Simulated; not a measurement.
# CO on a Y(100) slab cut from the P6_3/mmc phase: a line through an energy map, part 3 of 4

Aim: follow the energy of CO on a Y(100) slab cut from the P6_3/mmc phase (8 atoms of substrate and one adsorbate in a 2 × 1 cell) along one coordinate, tilt of the C9-O10 axis from the surface normal, with the other held at height of C9 above the plane of Y7 = 2.58 Å.

DFT PBE, scalar-relativistic, plane waves, PAW. Earlier steps stand in the parts before.

### Step 7. Grid point (45°, 2.58 Å)

input.yaml

```yaml
crystal:
  lattice:
    - [7.3129608291, 0.0, 0.0]
    - [0.0, 5.6740148963, 0.0]
    - [0.0, 0.0, 21.9980757826]
  atoms:
    - { symbol: "Y", position: [0.0, 0.75, 0.1818340858] }
    - { symbol: "Y", position: [0.5, 0.75, 0.1818340858] }
    - { symbol: "Y", position: [0.25, 0.25, 0.2298171451] }
    - { symbol: "Y", position: [0.75, 0.25, 0.2298171451] }
    - { symbol: "Y", position: [0.25, 0.75, 0.3130925676] }
    - { symbol: "Y", position: [0.75, 0.75, 0.3130925676] }
    - { symbol: "Y", position: [0.0, 0.25, 0.3635806996] }
    - { symbol: "Y", position: [0.5, 0.25, 0.3635806996] }
    - { symbol: C, position: [0.5, 0.25, 0.4808636849] }
    - { symbol: O, position: [0.5607576087, 0.3715152174, 0.5181507583] }
basis:
  ecutwfc: 420
kpoints:
  mp_grid: { grid: [4, 5, 1] }
hamiltonian:
  xc: pbe
scf:
  occupations: { method: gaussian, width: 0.1 }
output:
  forces: true
  eigenvalues: true
efield:
  axis: 3
  dipole_correction: true
  ramp_width: 0.04
```

On the command line:

```console
> dft run input.yaml --threads 4 --pin off --max-ram 12288MiB --backend cpu --events-out ev --progress --plain --runs-dir out
```

What it wrote, cut to the lines that bear on the results:

```text
[...]
SCF converged after 9 iterations
Free energy (F): -31601.698644 eV
[...]
E sigma→0 (E₀):  -31601.659182 eV
Entropy (-TS):   -0.078924 eV (-7.892 meV/atom)
Fermi energy:    0.545000 eV
Dipole field:    D = -0.021843 V/Å  (p = -0.110185 e·Å, saw-weighted, corrected)
Work function:   Φ+ = 3.6918 eV   Φ− = 3.2113 eV
[...]
  atom   2  Y     -0.00592133    -0.02641177    -0.13573433
  atom   3  Y     -0.02137927     0.00390091     0.13256034
  atom   4  Y      0.02705424     0.01518518     0.14523777
  atom   5  Y      0.00388264    -0.01665799    -0.01422735
  atom   6  Y      0.01416315     0.06987872    -0.01699803
  atom   7  Y      0.00307150    -0.00581706     0.01112131
  atom   8  Y     -0.15511605    -0.28315046     0.19229431
[...]
--- Band table (eV; the first three rows and the last of 11) ---
[...]
```

Wall time 8.7 s (4 threads of Intel Xeon Platinum 8488C (Sapphire Rapids), shared host); peak memory 1.6 GiB.

From the log: work function 3.69 eV (top face), 3.21 eV (bottom face); dipole along +c -0.110 e·Å per cell.

### Step 8. The run at (60°, 2.58 Å)

Edit input.yaml of step 7 so:

```diff
@@ -15,3 +15,3 @@
     - { symbol: C, position: [0.5, 0.25, 0.4808636849] }
-    - { symbol: O, position: [0.5607576087, 0.3715152174, 0.5181507583] }
+    - { symbol: O, position: [0.5744125697, 0.3988251394, 0.5072296274] }
 basis:
```

On the command line:

```console
> dft run input.yaml --threads 4 --pin off --max-ram 12288MiB --backend cpu --events-out ev --progress --plain --runs-dir out
```

What it wrote, cut to the lines that bear on the results:

```text
[...]
SCF converged after 9 iterations
Free energy (F): -31601.523063 eV
[...]
E sigma→0 (E₀):  -31601.483993 eV
Entropy (-TS):   -0.078141 eV (-7.814 meV/atom)
Fermi energy:    0.598775 eV
Dipole field:    D = -0.015017 V/Å  (p = -0.075752 e·Å, saw-weighted, corrected)
Work function:   Φ+ = 3.5447 eV   Φ− = 3.2143 eV
[...]
  atom   2  Y     -0.00595202    -0.01862079    -0.13762641
  atom   3  Y     -0.00098786     0.00103600     0.15782972
  atom   4  Y      0.00500260     0.01317661     0.16308470
  atom   5  Y     -0.01276027    -0.05116654    -0.03663133
  atom   6  Y      0.02736945     0.09556395    -0.02713491
  atom   7  Y      0.01588260    -0.00712682     0.00076349
  atom   8  Y     -0.15422925    -0.24696191     0.07848253
[...]
--- Band table (eV; the first three rows and the last of 11) ---
[...]
```

Run time: 8.8 s. Hardware: 4 threads of Intel Xeon Platinum 8488C (Sapphire Rapids), shared host; peak memory 1.6 GiB.

From the log: work function 3.54 eV (top face), 3.21 eV (bottom face); dipole along +c -0.076 e·Å per cell.

### Step 9. The run at (75°, 2.58 Å)

Edit input.yaml of step 8 so:

```diff
@@ -15,3 +15,3 @@
     - { symbol: C, position: [0.5, 0.25, 0.4808636849] }
-    - { symbol: O, position: [0.5744125697, 0.3988251394, 0.5072296274] }
+    - { symbol: O, position: [0.582996437, 0.415992874, 0.494511701] }
 basis:
```

On the command line:

```console
> dft run input.yaml --threads 4 --pin off --max-ram 12288MiB --backend cpu --events-out ev --progress --plain --runs-dir out
```

What it wrote:

```text
Warning: RAYON_NUM_THREADS=4 ignored (pool sized by the plan → 4); use --threads N
Engine: dft, x86_64-unknown-linux-gnu
Pseudopotentials: kind: paw
Pseudopotential: Y, paw, valence charge 11, recommended cutoff 420 eV (normal), Y.paw
Pseudopotential: C, paw, valence charge 4, recommended cutoff 420 eV (normal), C.paw
Pseudopotential: O, paw, valence charge 6, recommended cutoff 420 eV (normal), O.paw
Functional definition: PBE
  parameter kappa = 0.804
  parameter beta = 0.06672455060314922
  exchange = pbe_x(kappa = kappa, mu = beta*pi^2/3)
  correlation = pbe_c(beta = beta)
Crystal: 10 atoms, lattice volume = 912.785 Å³
Basis set: ecut = 420 eV, 17867 PW (Γ), exchange–correlation on 100×80×300 points (8 copies of the dense FFT grid, shifted against one another)
Bands: 59, of which v1, the nominal top of the filled ones, is band 49 counted from 1 (48 counted from 0)
Symmetry: 1 space group operations
Space group: P1 (ITA 1), of the structure as read, at distance tolerance 9.7e-5 Å
k-points: 11 of 20 (time reversal used)
Non-local potential: Y, projectors of the file, l = 0: 3, l = 1: 2, l = 2: 2, l = 3: 1
Non-local potential: C, projectors of the file, l = 0: 2, l = 1: 2, l = 2: 1
Non-local potential: O, projectors of the file, l = 0: 2, l = 1: 2, l = 2: 1
PAW form: soft (Blöchl's): semilocal exchange-correlation on the pseudo side does not see the compensation charge
PAW one-centre angular grid: Y, 590 points (default); XC on 64 Gauss nodes
PAW one-centre angular grid: C, 110 points (default); XC on 64 Gauss nodes
PAW one-centre angular grid: O, 110 points (default); XC on 64 Gauss nodes
Initial density: superposition of atomic densities (neutral atoms: chi_scale 0, normalization atom), corrected by the library's trained network
Initial wavefunctions: pseudopotential atomic-orbital guess
Functional: x = pbe(κ = 0.804, μ = 0.2195149727645171), c = pbe(β = 0.06672455060314922)
SCF iter   1: F=—  HF=-31601.443502 eV  |F-HF|=—  |Δ(HF+E_count)|=         —  Δρ=4.35e-3  dr2=8.87e-1  ethr=1.77e-3  p=-0.160 e·Å  D=-3.16e-2 V/Å  ΔV_dip=0.70 eV  dr2_dipole=3.06e-2  V_vac-E_F(+/−)=3.60/2.91 eV  ⟨swp⟩=9.7  Hψ=3045  notcnv=0
efield: sawtooth ramp at fractional position 0.8182 (placed from the atoms, in the widest stretch of the axis that holds none; the zero of the levels goes with the place), width 0.0400; the density the first Hamiltonian is built on has a dipole p = -0.160 e·Å; the dipole correction subtracts the counter field D = -3.16e-2 V/Å, which shifts the + side's vacuum level by +0.70 eV against the − side's; the planar-averaged density in the ramp window peaks in size at 5.7e-5 e/Å³
preconditioner: auto → LDOS  [metal: Δε(μ)=0.009 eV  Ē_g=3.457 eV  σ=0.100 eV  W_gap=0.05  n_scr=102 (ndim 8)  ℏωp=7.0 eV  f_vac=0.583  D(μ)=15.29/eV (n_scr^D=82)  β→1.0]
SCF iter   2: F=—  HF=-31601.371101 eV  |F-HF|=—  |Δ(HF+E_count)|=   7.24e-2  Δρ=1.83e-3  dr2=1.50e-1  ethr=9.05e-4  p=-0.089 e·Å  D=-1.76e-2 V/Å  ΔV_dip=0.39 eV  dr2_dipole=3.07e-2  V_vac-E_F(+/−)=3.53/3.14 eV  ⟨swp⟩=3.0  Hψ=1030  notcnv=0  defer=22
SCF iter   3: F=—  HF=-31601.375812 eV  |F-HF|=—  |Δ(HF+E_count)|=   4.71e-3  Δρ=7.65e-4  dr2=2.61e-2  ethr=1.53e-4  p=-0.075 e·Å  D=-1.48e-2 V/Å  ΔV_dip=0.33 eV  dr2_dipole=7.21e-4  V_vac-E_F(+/−)=3.48/3.16 eV  ⟨swp⟩=2.5  Hψ=954  notcnv=0  defer=22
SCF iter   4: F=—  HF=-31601.376402 eV  |F-HF|=—  |Δ(HF+E_count)|=   5.91e-4  Δρ=3.21e-4  dr2=3.47e-3  ethr=2.66e-5  p=-0.063 e·Å  D=-1.25e-2 V/Å  ΔV_dip=0.27 eV  dr2_dipole=2.49e-4  V_vac-E_F(+/−)=3.47/3.19 eV  ⟨swp⟩=2.0  Hψ=707  notcnv=0  defer=22
SCF iter   5: F=—  HF=-31601.376284 eV  |F-HF|=—  |Δ(HF+E_count)|=   1.18e-4  Δρ=1.05e-4  dr2=6.35e-4  ethr=3.54e-6  p=-0.060 e·Å  D=-1.18e-2 V/Å  ΔV_dip=0.26 eV  dr2_dipole=1.43e-4  V_vac-E_F(+/−)=3.47/3.21 eV  ⟨swp⟩=2.0  Hψ=808  notcnv=0  defer=22
SCF iter   6: F=—  HF=-31601.376345 eV  |F-HF|=—  |Δ(HF+E_count)|=   6.10e-5  Δρ=4.48e-5  dr2=7.42e-5  ethr=6.48e-7  p=-0.059 e·Å  D=-1.17e-2 V/Å  ΔV_dip=0.26 eV  dr2_dipole=4.41e-6  V_vac-E_F(+/−)=3.47/3.21 eV  ⟨swp⟩=2.0  Hψ=680  notcnv=0  defer=22
SCF iter   7: F=—  HF=-31601.375876 eV  |F-HF|=—  |Δ(HF+E_count)|=   4.69e-4  Δρ=1.35e-5  dr2=4.92e-6  ethr=7.57e-8  p=-0.059 e·Å  D=-1.17e-2 V/Å  ΔV_dip=0.26 eV  dr2_dipole=5.81e-7  V_vac-E_F(+/−)=3.47/3.21 eV  ⟨swp⟩=2.4  Hψ=1114  notcnv=0  defer=22
SCF iter   8: F=—  HF=-31601.375879 eV  |F-HF|=—  |Δ(HF+E_count)|=   2.74e-6  Δρ=5.24e-6  dr2=1.25e-6  ethr=5.02e-9  p=-0.059 e·Å  D=-1.17e-2 V/Å  ΔV_dip=0.26 eV  dr2_dipole=1.67e-7  V_vac-E_F(+/−)=3.47/3.22 eV  ⟨swp⟩=2.4  Hψ=1092  notcnv=0  defer=22
SCF iter   9: F=-31601.375879 eV  HF=-31601.375879 eV  |F-HF|=2.99e-8  |Δ(HF+E_count)|=   3.01e-7  Δρ=1.74e-6  dr2=6.48e-8  ethr=1.02e-10  p=-0.059 e·Å  D=-1.17e-2 V/Å  ΔV_dip=0.26 eV  dr2_dipole=4.15e-11  V_vac-E_F(+/−)=3.47/3.22 eV  ⟨swp⟩=18.8  Hψ=3649  notcnv=0
SCF 1 converged in 9 iterations: F = -31601.375879 eV  dr2 = 6.48e-8
SCF converged after 9 iterations
Free energy (F): -31601.375879 eV
Harris-Foulkes:  -31601.375879 eV  (|F-HF|=2.99e-8)
Internal energy: -31601.297594 eV  (E = F + TS)
E sigma→0 (E₀):  -31601.336737 eV
Entropy (-TS):   -0.078285 eV (-7.829 meV/atom)
Fermi energy:    0.625381 eV
Dipole field:    D = -0.011659 V/Å  (p = -0.058811 e·Å, saw-weighted, corrected)
Work function:   Φ+ = 3.4720 eV   Φ− = 3.2155 eV
Levels:          The Fermi level and band energies are counted from a zero that moves with the ramp; work functions are not
--- Per-component energies (eV) ---
  E_band       = -1865.746048
  E_kinetic    = 2686.439511
  E_local      = -41297.873471  (includes V_loc(G=0)·N_el)
  E_nonlocal   = 480.334597
  E_hartree    = 19232.148201
  E_xc         = -1496.438631
  E_vxc        = -1729.789753  (∫ρ·V_xc dr)
  E_paw        = -22859.700682  (= ΣΔE_a)
  E_vpaw       = -468.063443  (= ΣTr[D̂ρ^β])
  E_aug_tail   = 0.002454  (compensation charges beyond the density's cutoff)
  E_efield     = 0.000343  (sawtooth field / dipole correction)
  E_vefield    = -1.104007  (∫n·V_field dr)
  E_ewald      = 11653.790084
  E_smearing   = -0.078285  (= −TS)
  E_closure    = -0.000000  (closes the sum)
  Σ components = -31601.375879   (vs F -31601.375879, Δ=0.00e0)
--- Forces (eV/Å), atoms counted from 1 ---
  atom   1  Y      0.00926417    -0.00485787    -0.16152159
  atom   2  Y     -0.00839818     0.00343721    -0.13003674
  atom   3  Y      0.01131548    -0.00342604     0.18512368
  atom   4  Y     -0.00728347     0.00222873     0.15713960
  atom   5  Y     -0.02691412    -0.07734772    -0.06204932
  atom   6  Y      0.03431676     0.07357499    -0.01012492
  atom   7  Y      0.01531144    -0.00465165    -0.01758305
  atom   8  Y     -0.09888334    -0.10450769    -0.00840389
  atom   9  C      0.20739180     0.42254849    -0.26141719
  atom  10  O     -0.13620859    -0.30700026     0.30886239
  max |Σ_I F_I| component: 8.81e-5 eV/Å
--- Band table (eV; the first three rows and the last of 11) ---
  k-point 0: bands = ["-42.6194", "-42.5372", "-42.5171", "-42.2767", "-41.9976", "-41.9841", "-41.9544", "-41.9379", "-24.7091", "-22.7083", "-22.6512", "-22.6463", "-22.6145", "-22.6083", "-22.5903", "-22.5780", "-22.5026", "-22.3698", "-22.3411", "-22.3366", "-22.2217", "-22.1134", "-22.0949", "-22.0764", "-22.0355", "-22.0336", "-22.0228", "-21.9251", "-21.8919", "-21.8746", "-21.8427", "-21.7800", "-21.7584", "-9.9732", "-7.6507", "-7.4172", "-5.4617", "-3.3792", "-1.8908", "-0.9654", "-0.6785", "-0.5233", "-0.3856", "-0.3821", "-0.0473", "-0.0278", "0.2076", "0.3075", "0.3604", "0.6423", "0.7398", "0.8343", "1.0173", "1.1541", "1.1911", "1.7433", "1.7745", "1.9230", "1.9815"]
  k-point 1: bands = ["-42.6192", "-42.5368", "-42.5171", "-42.2764", "-41.9945", "-41.9802", "-41.9585", "-41.9418", "-24.7091", "-22.7105", "-22.6568", "-22.6450", "-22.6213", "-22.6092", "-22.5898", "-22.5731", "-22.5212", "-22.3738", "-22.3382", "-22.3374", "-22.2269", "-22.0830", "-22.0732", "-22.0683", "-22.0570", "-22.0385", "-22.0158", "-21.8927", "-21.8902", "-21.8762", "-21.8478", "-21.7904", "-21.7815", "-9.9764", "-7.6496", "-7.4196", "-5.4485", "-3.1306", "-1.7622", "-0.9548", "-0.8488", "-0.6490", "-0.5489", "-0.4523", "0.0902", "0.1956", "0.3720", "0.3959", "0.4987", "0.5362", "0.6171", "0.9002", "1.0401", "1.1952", "1.3092", "1.3719", "1.7673", "1.8825", "1.9207"]
  k-point 2: bands = ["-42.6190", "-42.5362", "-42.5171", "-42.2759", "-41.9869", "-41.9712", "-41.9676", "-41.9510", "-24.7090", "-22.7133", "-22.6675", "-22.6420", "-22.6337", "-22.6148", "-22.5982", "-22.5505", "-22.5466", "-22.3745", "-22.3404", "-22.3327", "-22.2314", "-22.0833", "-22.0578", "-22.0380", "-22.0367", "-22.0276", "-22.0240", "-21.8781", "-21.8637", "-21.8592", "-21.8567", "-21.8395", "-21.8071", "-9.9816", "-7.6479", "-7.4234", "-5.4275", "-2.4484", "-1.5564", "-1.3701", "-0.8686", "-0.7692", "-0.7317", "-0.6160", "-0.2833", "0.3072", "0.4155", "0.5629", "0.6791", "0.8387", "0.9299", "1.0154", "1.1674", "1.2549", "1.3488", "1.3664", "1.6647", "1.7381", "1.8404"]
  k-point 10: bands = ["-42.6187", "-42.5307", "-42.5226", "-42.2761", "-41.9794", "-41.9785", "-41.9607", "-41.9580", "-24.7090", "-22.7091", "-22.6412", "-22.6378", "-22.6295", "-22.5680", "-22.5461", "-22.5423", "-22.4895", "-22.4847", "-22.3722", "-22.3356", "-22.3095", "-22.0493", "-22.0432", "-22.0270", "-22.0228", "-21.9767", "-21.9703", "-21.9600", "-21.9491", "-21.8628", "-21.8584", "-21.8234", "-21.8217", "-9.9817", "-7.6474", "-7.4245", "-5.4232", "-1.7448", "-1.6912", "-0.9663", "-0.9150", "-0.6244", "-0.5523", "-0.1219", "-0.0388", "0.2545", "0.2844", "0.3583", "0.3773", "0.8812", "0.9380", "0.9686", "1.1298", "1.1831", "1.2566", "1.3487", "1.3857", "1.4504", "1.5088"]
```

It took 8.5 s on 4 threads of Intel Xeon Platinum 8488C (Sapphire Rapids), shared host; peak memory 1.6 GiB.

This gives work function 3.47 eV (top face), 3.22 eV (bottom face); dipole along +c -0.059 e·Å per cell.

(Continued in part 4 of 4.)
